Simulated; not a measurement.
# SrTiO3: stress in a strained cell, part 2 of 2

SrTiO3 is deformed so: equal xx and yy strain of +1 %. What stress and forces result, by LAPW, PAW and all-electron datasets made for the crystal?

DFT PBEsol; a database cell (COD). «Crystal datasets» are all-electron PAW datasets made for this crystal. Earlier steps stand in the parts before.

### 5 All-electron PAW on datasets made for the crystal

Contents of input.yaml:

```yaml
crystal:
  lattice:
    - [3.94405, 0.0, 0.0]
    - [0.0, 3.94405, 0.0]
    - [0.0, 0.0, 3.905]
  atoms:
    - { symbol: Sr, position: [0.0, 0.0, 0.0] }
    - { symbol: Ti, position: [0.5, 0.5, 0.5] }
    - { symbol: O, position: [0.0, 0.5, 0.5] }
    - { symbol: O, position: [0.5, 0.0, 0.5] }
    - { symbol: O, position: [0.5, 0.5, 0.0] }
kpoints:
  mp_grid: { grid: [7, 7, 7] }
scf:
  occupations: { method: fermi_dirac, width: 0.05 }
hamiltonian:
  xc: pbesol
  pseudopotentials: { kind: all_electron, datasets: crystal }
output:
  forces: true
  stress: true
  eigenvalues: true
  efg: { contact_densities: true }
```

Command:

```
$ dft run input.yaml --threads 2 --pin off --max-ram 8192MiB --backend cpu --events-out ev --progress --plain --runs-dir out
```

What it wrote:

```text
hamiltonian.pseudopotentials.datasets: crystal makes datasets for this crystal and solves the spheres of its atoms anew in each pass: cutoff 520.0 eV, the density's 2080.0 eV; for an error of 0.50 meV an atom under PBE, 2.5 meV for the cell; an energy difference from a run of another recipe may be off by several times the error for the cell, under r2SCAN by more, where some 0.1 meV an atom stays at smaller errors; O in spheres of 0.900 Å, 6 of its electrons in bands; Ti in spheres of 1.048 Å, 12 of its electrons in bands; Sr in spheres of 1.376 Å, 10 of its electrons in bands
Sr: output.efg is read without spin–orbit coupling, which moves field gradients at and beside such atoms by some per cent and up to a factor of two; PAW files take it under magnetization.noncollinear and magnetization.spin_orbit
Engine: dft
Pseudopotentials: kind: all_electron
Pseudopotential: Sr, paw, valence charge 10, recommended cutoff 520 eV (normal), Koelling and Harmon's equation, gaussian nucleus
Pseudopotential: Ti, paw, valence charge 12, recommended cutoff 520 eV (normal), Koelling and Harmon's equation, gaussian nucleus
Pseudopotential: O, paw, valence charge 6, recommended cutoff 520 eV (normal), Koelling and Harmon's equation, gaussian nucleus
Functional definition: PBEsol
  exchange = pbesol_x
  correlation = pbesol_c
Crystal: 5 atoms, lattice volume = 60.744 Å³
Basis set: ecut = 520 eV, 1639 PW (Γ), exchange–correlation on 60×60×60 points (8 copies of the dense FFT grid, shifted against one another)
Bands: 25, of which v1, the nominal top of the filled ones, is band 20 counted from 1 (19 counted from 0)
Symmetry: 16 space group operations
Space group: P4/mmm (ITA 123), of the structure as read, at distance tolerance 3.9e-5 Å
k-points: 40 of 343
Non-local potential: Sr, projectors of the file, l = 0: 2, l = 1: 2, l = 2: 2
Non-local potential: Ti, projectors of the file, l = 0: 2, l = 1: 2, l = 2: 2
Non-local potential: O, projectors of the file, l = 0: 1, l = 1: 2
PAW form: soft (Blöchl's): semilocal exchange-correlation on the pseudo side does not see the compensation charge
PAW one-centre angular grid: Sr, 110 points (default); XC on its mesh's 1893 points in the sphere
PAW one-centre angular grid: Ti, 590 points (default); XC on its mesh's 1861 points in the sphere
PAW one-centre angular grid: O, 110 points (default); XC on its mesh's 1909 points in the sphere
Initial density: superposition of atomic densities (neutral atoms: chi_scale 0, normalization atom)
Initial wavefunctions: pseudopotential atomic-orbital guess
Functional: x = pbesol(κ = 0.804, μ = 0.12345679012345678), c = pbesol(β = 0.046)
iter 1 solved again at ethr=5.81e-2 eV; its pass at ethr=1.00e-1 eV (dr2=2.32e1 eV) is discarded
SCF iter   1: F=—  HF=-115814.226292 eV  |F-HF|=—  |Δ(HF+E_count)|=         —  Δρ=1.91e-1  dr2=2.30e1  ethr=5.81e-2  ⟨swp⟩=2.2  Hψ=4957  notcnv=0
preconditioner: auto → Resta (q_TF=auto, 2.545 Å⁻¹)  ε∞=3.3  [insulator: Δε(μ)=5.799 eV  Ē_g=19.180 eV  σ=0.050 eV  W_gap=1.00  n_scr=18 (ndim 8)  ℏωp=29.4 eV  f_vac=0.000  D(μ)=0.00/eV (n_scr^D=0)  ε∞_Penn≈3.3]
SCF iter   2: F=—  HF=-115809.307286 eV  |F-HF|=—  |Δ(HF+E_count)|=    4.92e0  Δρ=9.47e-2  dr2=3.64e0  ethr=5.75e-2  ⟨swp⟩=4.8  Hψ=2812  notcnv=0  defer=5
SCF iter   3: F=—  HF=-115808.758157 eV  |F-HF|=—  |Δ(HF+E_count)|=   5.49e-1  Δρ=3.02e-2  dr2=5.51e-1  ethr=9.09e-3  ⟨swp⟩=3.2  Hψ=2339  notcnv=0  defer=7
SCF iter   4: F=—  HF=-115808.727381 eV  |F-HF|=—  |Δ(HF+E_count)|=   3.08e-2  Δρ=2.70e-2  dr2=5.10e-1  ethr=1.38e-3  ⟨swp⟩=4.3  Hψ=2619  notcnv=0  defer=3
SCF iter   5: F=—  HF=-115808.656766 eV  |F-HF|=—  |Δ(HF+E_count)|=   7.06e-2  Δρ=1.22e-2  dr2=1.11e-1  ethr=1.27e-3  ⟨swp⟩=2.1  Hψ=2376  notcnv=0  defer=8
iter 6 solved again at ethr=1.61e-5 eV; its pass at ethr=2.77e-4 eV (dr2=6.44e-3 eV) is discarded
SCF iter   6: F=—  HF=-115808.642887 eV  |F-HF|=—  |Δ(HF+E_count)|=   1.39e-2  Δρ=3.05e-3  dr2=6.34e-3  ethr=1.61e-5  ⟨swp⟩=2.2  Hψ=6200  notcnv=0  defer=7
SCF iter   7: F=—  HF=-115808.642306 eV  |F-HF|=—  |Δ(HF+E_count)|=   5.81e-4  Δρ=1.95e-3  dr2=2.79e-3  ethr=1.59e-5  ⟨swp⟩=2.2  Hψ=1846  notcnv=0  defer=8
SCF iter   8: F=—  HF=-115808.641864 eV  |F-HF|=—  |Δ(HF+E_count)|=   4.42e-4  Δρ=6.74e-4  dr2=3.23e-4  ethr=6.96e-6  ⟨swp⟩=2.8  Hψ=2299  notcnv=0  defer=6
SCF iter   9: F=—  HF=-115808.641806 eV  |F-HF|=—  |Δ(HF+E_count)|=   5.81e-5  Δρ=1.81e-4  dr2=2.98e-5  ethr=8.07e-7  ⟨swp⟩=2.6  Hψ=1868  notcnv=0  defer=4
SCF iter  10: F=—  HF=-115808.641842 eV  |F-HF|=—  |Δ(HF+E_count)|=   3.58e-5  Δρ=5.29e-5  dr2=1.71e-6  ethr=7.44e-8  ⟨swp⟩=3.2  Hψ=2020  notcnv=0  defer=3
SCF iter  11: F=-115808.641842 eV  HF=-115808.641842 eV  |F-HF|=3.51e-8  |Δ(HF+E_count)|=   1.48e-7  Δρ=9.22e-6  dr2=5.07e-8  ethr=4.27e-9  ⟨swp⟩=3.3  Hψ=2066  notcnv=0
SCF 1 converged in 11 iterations: F = -115808.641838 eV  dr2 = 5.07e-8
  Residual-converged pass: ⟨swp⟩=4.2  Hψ=3185  notcnv=0  max |occ|·‖R‖ = 6.6e-6 eV (tolerance 6.7e-6 eV)  dr2=5.54e-8  dr2_onsite=1.35e-8  max |Δocc| = 2.2e-12
SCF converged after 11 iterations
Free energy (F): -115808.641838 eV
Harris-Foulkes:  -115808.641838 eV  (|F-HF|=3.51e-8)
Internal energy: -115808.641838 eV  (E = F + TS)
E sigma→0 (E₀):  -115808.641838 eV
Past the cutoff: the bands carry plane waves up to 1.75 times it, of which those up to 1.5 times it add -0.000563 eV an atom, each by itself; the spheres take 0.000072 eV an atom off the energy for waves past 1.75 times it
By the cutoff:   a pressure is off by up to 0.005 GPa (1.2 times the spheres' own share and the shells' term, over an atom's volume, and 0.004 GPa: a bound that held against runs at twice the plane waves)
Past the cutoffs: a stress includes 0.0028 GPa for waves and charges beyond them, in addition to the slope of what the spheres take
In the spheres:  the bands' charges fall short by 5.0e-7 e at most (sound up to 1e-3)
Fermi energy:    11.434773 eV
--- Per-component energies (eV) ---
  The terms above E_closure are by the made datasets' own strengths, without shells solved beside the bands.
--- Forces (eV/Å), atoms counted from 1 ---
  atom   1  Sr     0.00000000    -0.00000000     0.00000000
  atom   2  Ti     0.00000000    -0.00000000     0.00000000
  atom   3  O      0.00000000    -0.00000000     0.00000000
  atom   4  O      0.00000000     0.00000000     0.00000000
  atom   5  O      0.00000000     0.00000000     0.00000000
  max |Σ_I F_I| component: 4.54e-29 eV/Å
--- Stress (GPa, compression-positive) ---
       -6.023411       0.000000       0.000000
        0.000000      -6.023411       0.000000
        0.000000       0.000000      -3.867092
  P = ⅓ Tr σ = -5.3046 GPa (-53.046 kbar)
--- PAW observables at the nuclei: V_zz in 10²¹ V/m², potentials from the cell's mean, atoms counted from 1 ---
  atom   1  Sr V_zz =    -0.113525   η = 0.0000   by run symmetry: allowed
            electrostatic potential = -5510.260702 V   contact ρ = 400445.004468 e/Å³
  atom   2  Ti V_zz =    -0.975922   η = 0.0000   by run symmetry: allowed
            electrostatic potential = -2526.898096 V   contact ρ = 56692.677625 e/Å³
  atom   3  O  V_zz =    +1.352167   η = 0.2432   by run symmetry: allowed
            electrostatic potential = -625.000683 V   contact ρ = 2144.136092 e/Å³
  atom   4  O  V_zz =    +1.352167   η = 0.2432   by run symmetry: allowed
            electrostatic potential = -625.000683 V   contact ρ = 2144.136091 e/Å³
  atom   5  O  V_zz =    +0.937592   η = 0.0000   by run symmetry: allowed
            electrostatic potential = -624.989689 V   contact ρ = 2144.182726 e/Å³
--- Band table (eV; the first three rows and the last of 40) ---
  k-point 0: bands = ["-45.6781", "-22.1014", "-22.0496", "-22.0402", "-22.0402", "-6.7406", "-5.7732", "-5.7304", "-4.1223", "-4.1223", "-4.1089", "7.6910", "7.6910", "7.7427", "9.3721", "9.3721", "9.4071", "10.1753", "10.1753", "10.1838", "12.3211", "12.3377"]
  k-point 1: bands = ["-45.6778", "-22.1299", "-22.0397", "-22.0397", "-22.0304", "-6.7385", "-5.7841", "-5.7226", "-4.1132", "-4.1132", "-3.9780", "7.4652", "7.6796", "7.6796", "9.1023", "9.1023", "9.2271", "9.5945", "10.0534", "10.0534", "12.3523", "12.7929"]
  k-point 2: bands = ["-45.6771", "-22.1745", "-22.0384", "-22.0384", "-22.0062", "-6.8103", "-5.7052", "-5.6725", "-4.0927", "-4.0927", "-3.7308", "6.8133", "7.6669", "7.6669", "8.5781", "8.5781", "8.6682", "8.8681", "9.8981", "9.8981", "12.4245", "13.6276"]
  k-point 39: bands = ["-45.6741", "-22.1139", "-22.0969", "-22.0957", "-22.0450", "-5.6101", "-5.4712", "-5.4584", "-4.3252", "-4.3123", "-4.2045", "6.0209", "6.4699", "6.5546", "6.7591", "6.8505", "6.9128", "10.3790", "10.3982", "10.4765", "14.7706", "14.8190"]
```

Run time: 17 s. Hardware: 2 threads of Arm Neoverse V1, shared host; peak memory 0.82 GiB.

In short: pressure -5.30 GPa; gap on the k mesh 1.84 eV (an odd mesh misses the zone boundary); Vzz Sr1 -0.11 (η = 0.00), Ti2 -0.98 (η = 0.00), O3 1.35 (η = 0.24), O5 0.94 (η = 0.00) (10²¹ V/m²).

### 6 Side by side

Stress (GPa, compression positive):

| method | xx | yy | zz | yz | xz | xy |
| --- | --- | --- | --- | --- | --- | --- |
| LAPW | -6.02 | -6.02 | -3.87 | 0.00 | 0.00 | 0.00 |
| PAW | -6.02 | -6.02 | -3.85 | 0.00 | 0.00 | 0.00 |
| crystal datasets | -6.02 | -6.02 | -3.87 | 0.00 | 0.00 | 0.00 |

| method | pressure (GPa) | gap on the k mesh (eV) | Vzz Sr1 (10²¹ V/m²) | Vzz Ti2 (10²¹ V/m²) | Vzz O3 (10²¹ V/m²) | SCF cycles, all passes |
| --- | --- | --- | --- | --- | --- | --- |
| LAPW | -5.30 | 1.84 | – | – | – | 13 |
| PAW | -5.29 | 1.85 | -0.11 | -0.98 | 1.43 | 6 |
| crystal datasets | -5.30 | 1.84 | -0.11 | -0.98 | 1.35 | 11 |

### 7 Outcome

What follows sums up all 2 parts.

| quantity | value |
| --- | --- |
| pressure | LAPW -5.30, PAW -5.29, crystal datasets -5.30 GPa |
| largest shear or deviatoric stress (LAPW) | 1.44 GPa |

What this shows: The largest part of the stress beyond the pressure is 1.44 GPa in size, in the zz component; the atoms are carried along and not relaxed. No run of the undeformed cell stands beside it, so the pressure holds what the given cell had before the change. PAW: stress within 0.02 GPa of LAPW. Crystal datasets: stress within 0.01 GPa of LAPW.
